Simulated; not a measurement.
# C2H5F2GaO: single points with varied inputs

How do the results and run time of C2H5F2GaO respond when the settings are drawn wide?

Method: the settings change from run to run; program: unnamed code, Gaussian basis.

**1. The geometry**

The geometry comes from an earlier relaxation with PBE0-D4 in a triple-zeta def2 set; it is a stationary point, not always the lowest conformer.

SMILES `CC[O][Ga]([F])[F]`, 11 atoms, charge 0, spin multiplicity 1.

Atoms are counted from 1 here; the program's logs count them from 0.

Bond lengths: C1–C2 1.511 Å, C1–H7 1.093 Å, C1–H8 1.095 Å, C1–H9 1.092 Å, C2–O3 1.421 Å, C2–H10 1.094 Å, C2–H11 1.096 Å, O3–Ga4 1.754 Å, Ga4–F5 1.741 Å, Ga4–F6 1.730 Å. Angles: C2–C1–H7 110.6°, C2–C1–H8 111.0°, C2–C1–H9 110.6°, H7–C1–H8 107.4°, H7–C1–H9 108.3°, H8–C1–H9 108.9°, C1–C2–O3 112.5°, C1–C2–H10 110.3°, C1–C2–H11 110.2°, O3–C2–H10 105.7°, O3–C2–H11 110.6°, H10–C2–H11 107.3°, C2–O3–Ga4 121.9°, O3–Ga4–F5 123.0°, O3–Ga4–F6 120.7°, F5–Ga4–F6 116.3°.

**2. RPBE/def2-SVPD**

Options: multiplicity 3, D3(BJ) with three-body dispersion.

The input, in.yaml:

```yaml
crystal:
  periodic: [false, false, false]
  atoms:
    - {symbol: C, position_ang: [-0.073934, -1.206717, 0.678222]}
    - {symbol: C, position_ang: [0.993948, -0.258585, 0.185986]}
    - {symbol: O, position_ang: [0.564691, 1.095793, 0.192407]}
    - {symbol: Ga, position_ang: [-0.762439, 1.653609, -0.809653]}
    - {symbol: F, position_ang: [-1.536054, 0.649099, -2.002289]}
    - {symbol: F, position_ang: [-1.347694, 3.276684, -0.677636]}
    - {symbol: H, position_ang: [0.310569, -2.228823, 0.722312]}
    - {symbol: H, position_ang: [-0.936401, -1.209699, 0.003576]}
    - {symbol: H, position_ang: [-0.408537, -0.923039, 1.678466]}
    - {symbol: H, position_ang: [1.866989, -0.295799, 0.844469]}
    - {symbol: H, position_ang: [1.328881, -0.552534, -0.815858]}
basis:
  gaussian: {orbitals: def2-SVPD}
magnetization: {spin_polarized: true, initial_magnetization: 2}
hamiltonian: {xc: {name: RPBE}, dispersion: d3bjatm}
```

Started as:

```bash
$ dft run in.yaml --threads 4 --pin off --events-out ev --progress --plain --max-ram 10444MiB
```

What it wrote:

```text
Functional definition: RPBE
  name "RPBE"
  cite "Hammer, Hansen & Nørskov, Phys. Rev. B 59, 7413 (1999) doi:10.1103/PhysRevB.59.7413"
  cite "Perdew, Burke & Ernzerhof, Phys. Rev. Lett. 77, 3865 (1996) doi:10.1103/PhysRevLett.77.3865"
  parameter kappa = 0.804
  parameter beta = 0.06672455060314922
  exchange = rpbe_x(kappa = kappa, mu = beta*pi^2/3)
  correlation = pbe_c(beta = beta)
1628 factors; their error is unknown
mean field evaluation 1: about -61984.0926 eV, gradient 5.6e1 eV
mean field evaluation 2: about -61916.4548 eV, gradient 1.5e2 eV
mean field evaluation 4: about -61988.3366 eV, gradient 3.6e1 eV
mean field evaluation 8: about -61988.8040 eV, gradient 3.4e1 eV
mean field evaluation 16: about -61995.7006 eV, gradient 1.3e-1 eV
mean field evaluation 32: about -61995.6253 eV, gradient 2.7e-5 eV
mean field evaluation 64: about -61994.5866 eV, gradient 1.4e1 eV
mean field evaluation 96: about -61992.5643 eV, gradient 5.1e0 eV
mean field -61995.62525089 eV, -2278.2972058260 hartree, gradient 6.8e-6 eV, S^2 2.002644; 10 other end points of the search recorded, 0 dependent functions left out
reference -61995.62531681 eV, -2278.2972082486 hartree; 38, 36 occupied and 149, 151 virtual orbitals, 1628 factors
Total energy: -61996.66986111 eV, -2278.3355945435 hartree
```

Wall time 24 s (4 threads of Arm Neoverse V1, shared host); peak memory 0.68 GiB.

⟨S²⟩ 2.003.

**3. HSE06/6-31G***

Set apart from the defaults: D3(BJ) dispersion, high accuracy.

in.yaml: that of step 2 with these lines changed.

```diff
@@ -15,4 +15,4 @@
 basis:
-  gaussian: {orbitals: def2-SVPD}
-magnetization: {spin_polarized: true, initial_magnetization: 2}
-hamiltonian: {xc: {name: RPBE}, dispersion: d3bjatm}
+  gaussian: {orbitals: "6-31G*"}
+hamiltonian: {xc: {name: HSE06}, dispersion: d3bj}
+accuracy: high
```

The command is unchanged.

What it wrote, shortened:

```text
Functional definition: HSE06
  name "HSE06"
  cite "Heyd, Scuseria & Ernzerhof, J. Chem. Phys. 118, 8207 (2003) doi:10.1063/1.1564060"
  cite "Krukau, Vydrov, Izmaylov & Scuseria, J. Chem. Phys. 125, 224106 (2006) doi:10.1063/1.2404663"
  cite "Heyd & Scuseria, J. Chem. Phys. 120, 7274 (2004) doi:10.1063/1.1668634"
  cite "Ernzerhof & Perdew, J. Chem. Phys. 109, 3313 (1998) doi:10.1063/1.476928"
  cite "Perdew, Burke & Ernzerhof, Phys. Rev. Lett. 77, 3865 (1996) doi:10.1103/PhysRevLett.77.3865"
  parent pbe
[...]
  # The whole range is PBE's own exchange, as in plane waves. The composition of these papers is wPBEh.
[...]
2613 factors; integrals over basis functions are off by at most 8.4e-9 eV
110 factors; integrals over basis functions are off by at most 1.7e-9 eV
[...]
mean field -61992.10834798 eV, -2278.1679620280 hartree, gradient 5.2e-8 eV, S^2 0.000000; 0 other end points of the search recorded, 0 dependent functions left out
reference -61992.10835257 eV, -2278.1679621966 hartree; 37, 37 occupied and 83, 83 virtual orbitals, 2613 factors
Total energy: -61992.24130809 eV, -2278.1728482219 hartree
```

Run time: 5.5 s. Hardware: 4 threads of Arm Neoverse V1, shared host; peak memory 0.6 GiB.

**4. wB97X/aug-cc-pVTZ**

Set apart from the defaults: charge +1, multiplicity 2, density fitting with cc-pVTZ-jkfit.

in.yaml: that of step 3 with these lines changed.

```diff
@@ -15,4 +15,6 @@
 basis:
-  gaussian: {orbitals: "6-31G*"}
-hamiltonian: {xc: {name: HSE06}, dispersion: d3bj}
-accuracy: high
+  gaussian: {orbitals: aug-cc-pVTZ, fitting: {mean_field: cc-pVTZ-jkfit}}
+total_charge: 1
+magnetization: {spin_polarized: true, initial_magnetization: 1}
+hamiltonian: {xc: {name: wB97X}}
+output: {forces: true}
```

Launched as before.

What it wrote, shortened:

```text
Functional definition: wB97X
  name "wB97X"
  cite "Chai & Head-Gordon, J. Chem. Phys. 128, 084106 (2008) doi:10.1063/1.2834918"
  cite "Becke, J. Chem. Phys. 107, 8554 (1997) doi:10.1063/1.475007"
[...]
  # The coefficients of nought are those of the uniform gas.
[...]
      + exact_x_lr(omega)
[...]
      + integral(e_c_pw_opposite_spin*poly(b97_u_opposite, 1, cos1, cos2, cos3, cos4))
752 factors; integrals over basis functions are off by at most 8.4e-1 eV
752 factors; integrals over basis functions are off by at most 5.7e-3 eV
[...]
mean field -62010.11299506 eV, -2278.8296206042 hartree, gradient 2.0e-5 eV, S^2 0.755638; 2 other end points of the search recorded, 0 dependent functions left out
[...]
reference -62010.11294800 eV, -2278.8296188749 hartree; 37, 36 occupied and 367, 368 virtual orbitals, 752 factors
Total energy: -62010.11294800 eV, -2278.8296188749 hartree
[...]
Atom 1 at     0.993948    -0.258585     0.185986 Å, force     1.688927     1.435234     1.583187 eV/Å
Atom 2 at     0.564691     1.095793     0.192407 Å, force     2.317802    -2.548989     1.110715 eV/Å
Atom 3 at    -0.762439     1.653609    -0.809653 Å, force    -3.583032     1.889539    -2.605309 eV/Å
Atom 4 at    -1.536054     0.649099    -2.002289 Å, force     0.729866     0.102337     0.771212 eV/Å
Atom 5 at    -1.347694     3.276684    -0.677636 Å, force     0.562586    -0.798411     0.225997 eV/Å
Atom 6 at     0.310569    -2.228823     0.722312 Å, force     0.309060     0.250364    -0.191405 eV/Å
Atom 7 at    -0.936401    -1.209699     0.003576 Å, force     0.012015    -0.112911     0.054441 eV/Å
Atom 8 at    -0.408537    -0.923039     1.678466 Å, force     0.208529     0.105402    -0.079150 eV/Å
Atom 9 at     1.866989    -0.295799     0.844469 Å, force    -0.078154     0.133080    -0.165197 eV/Å
Atom 10 at     1.328881    -0.552534    -0.815858 Å, force    -0.392871     0.066568    -0.656513 eV/Å
Dipole moment:     1.028889    -1.126145     0.702849 e Å
```

Wall time 1.9 min (4 threads of Arm Neoverse V1, shared host); peak memory 2.7 GiB.

Largest force 4.816 eV/Å, ⟨S²⟩ 0.756.

**5. B3LYP5/pcseg-2**

Set apart from the defaults: a grid of angular degree 23, high accuracy.

in.yaml: that of step 4 with these lines changed.

```diff
@@ -15,6 +15,5 @@
 basis:
-  gaussian: {orbitals: aug-cc-pVTZ, fitting: {mean_field: cc-pVTZ-jkfit}}
-total_charge: 1
-magnetization: {spin_polarized: true, initial_magnetization: 1}
-hamiltonian: {xc: {name: wB97X}}
+  gaussian: {orbitals: pcseg-2, final_grid: {core_spheres: 8, valence_spheres: 7, degree: 23}}
+hamiltonian: {xc: {name: B3LYP5}}
+accuracy: high
 output: {forces: true}
```

Same command.

What it wrote, shortened:

```text
Functional definition: B3LYP5
  name "B3LYP5"
  cite "Stephens, Devlin, Chabalowski & Frisch, J. Phys. Chem. 98, 11623 (1994) doi:10.1021/j100096a001"
  cite "Becke, Phys. Rev. A 38, 3098 (1988) doi:10.1103/PhysRevA.38.3098"
  cite "Lee, Yang & Parr, Phys. Rev. B 37, 785 (1988) doi:10.1103/PhysRevB.37.785"
  cite "Vosko, Wilk & Nusair, Can. J. Phys. 58, 1200 (1980) doi:10.1139/p80-159"
[...]
4686 factors; integrals over basis functions are off by at most 1.8e-8 eV
[...]
mean field -62016.29200012 eV, -2279.0566948519 hartree, gradient 4.2e-8 eV, S^2 0.000000; 0 other end points of the search recorded, 0 dependent functions left out
[...]
reference -62016.29204747 eV, -2279.0566965922 hartree; 37, 37 occupied and 226, 226 virtual orbitals, 4686 factors
Total energy: -62016.29204747 eV, -2279.0566965922 hartree
[...]
Atom 1 at     0.993948    -0.258585     0.185986 Å, force     0.363711    -0.289877    -0.033765 eV/Å
Atom 2 at     0.564691     1.095793     0.192407 Å, force     0.087469     0.264869     0.122644 eV/Å
Atom 3 at    -0.762439     1.653609    -0.809653 Å, force    -0.005255     0.062068    -0.000164 eV/Å
Atom 4 at    -1.536054     0.649099    -2.002289 Å, force    -0.135989    -0.155121    -0.213203 eV/Å
Atom 5 at    -1.347694     3.276684    -0.677636 Å, force    -0.104501     0.275513     0.016335 eV/Å
Atom 6 at     0.310569    -2.228823     0.722312 Å, force    -0.021031     0.032829     0.002755 eV/Å
Atom 7 at    -0.936401    -1.209699     0.003576 Å, force     0.034795    -0.018912     0.052016 eV/Å
Atom 8 at    -0.408537    -0.923039     1.678466 Å, force     0.008356    -0.026004    -0.039419 eV/Å
Atom 9 at     1.866989    -0.295799     0.844469 Å, force    -0.041981     0.006810    -0.044890 eV/Å
Atom 10 at     1.328881    -0.552534    -0.815858 Å, force    -0.015174     0.030177     0.054597 eV/Å
Dipole moment:     0.293250    -0.450137     0.184639 e Å
```

Run time: 23 s. Hardware: 4 threads of Arm Neoverse V1, shared host; peak memory 2.1 GiB.

Largest force 0.466 eV/Å, dipole 2.73 D.

**6. CAM-B3LYP/def2-SVP**

This run has density fitting with cc-pVTZ-jkfit, a point charge of 0.50 e beside it, the search for lower states set to light.

in.yaml: that of step 5 with these lines changed.

```diff
@@ -15,5 +15,5 @@
 basis:
-  gaussian: {orbitals: pcseg-2, final_grid: {core_spheres: 8, valence_spheres: 7, degree: 23}}
-hamiltonian: {xc: {name: B3LYP5}}
-accuracy: high
+  gaussian: {orbitals: def2-SVP, fitting: {mean_field: cc-pVTZ-jkfit}, point_charges: [{charge: 0.50, position_ang: [6.567, -0.619, 0.306]}]}
+hamiltonian: {xc: {name: CAM-B3LYP}}
+scf: {lower_state_search: light}
 output: {forces: true}
```

Launched as before.

What it wrote, shortened:

```text
Functional definition: CAM-B3LYP
  name "CAM-B3LYP"
  cite "Yanai, Tew & Handy, Chem. Phys. Lett. 393, 51 (2004) doi:10.1016/j.cplett.2004.06.011"
  cite "Iikura, Tsuneda, Yanai & Hirao, J. Chem. Phys. 115, 3540 (2001) doi:10.1063/1.1383587"
  cite "Becke, Phys. Rev. A 38, 3098 (1988) doi:10.1103/PhysRevA.38.3098"
  cite "Lee, Yang & Parr, Phys. Rev. B 37, 785 (1988) doi:10.1103/PhysRevB.37.785"
  cite "Vosko, Wilk & Nusair, Can. J. Phys. 58, 1200 (1980) doi:10.1139/p80-159"
[...]
  # Exact exchange under (alpha + beta erf(omega r))/r, Becke's under what is left of 1/r.
[...]
752 factors; integrals over basis functions are off by at most 1.1e-1 eV
752 factors; integrals over basis functions are off by at most 4.0e-7 eV
[...]
mean field -62002.95337278 eV, -2278.5665093384 hartree, gradient 8.3e-5 eV, S^2 0.000000; 0 other end points of the search recorded, 0 dependent functions left out
[...]
Atom 1 at     0.993948    -0.258585     0.185986 Å, force    -0.219925     0.329396     0.104997 eV/Å
Atom 2 at     0.564691     1.095793     0.192407 Å, force    -0.004843    -0.157656    -0.103534 eV/Å
Atom 3 at    -0.762439     1.653609    -0.809653 Å, force    -0.251633     0.196043    -0.145256 eV/Å
Atom 4 at    -1.536054     0.649099    -2.002289 Å, force     0.140798     0.041832     0.168373 eV/Å
Atom 5 at    -1.347694     3.276684    -0.677636 Å, force     0.087241    -0.142109     0.015078 eV/Å
Atom 6 at     0.310569    -2.228823     0.722312 Å, force     0.067863    -0.263543     0.016777 eV/Å
Atom 7 at    -0.936401    -1.209699     0.003576 Å, force    -0.189198     0.024321    -0.162789 eV/Å
Atom 8 at    -0.408537    -0.923039     1.678466 Å, force    -0.084944     0.073444     0.241884 eV/Å
Atom 9 at     1.866989    -0.295799     0.844469 Å, force     0.231533    -0.061669     0.179858 eV/Å
Atom 10 at     1.328881    -0.552534    -0.815858 Å, force     0.089872    -0.089385    -0.265135 eV/Å
Dipole moment:     0.186363    -0.422962     0.146788 e Å
```

Wall time 2 s (4 threads of Arm Neoverse V1, shared host).

Largest force 0.410 eV/Å, dipole 2.33 D.

[end of part 1 of 2]
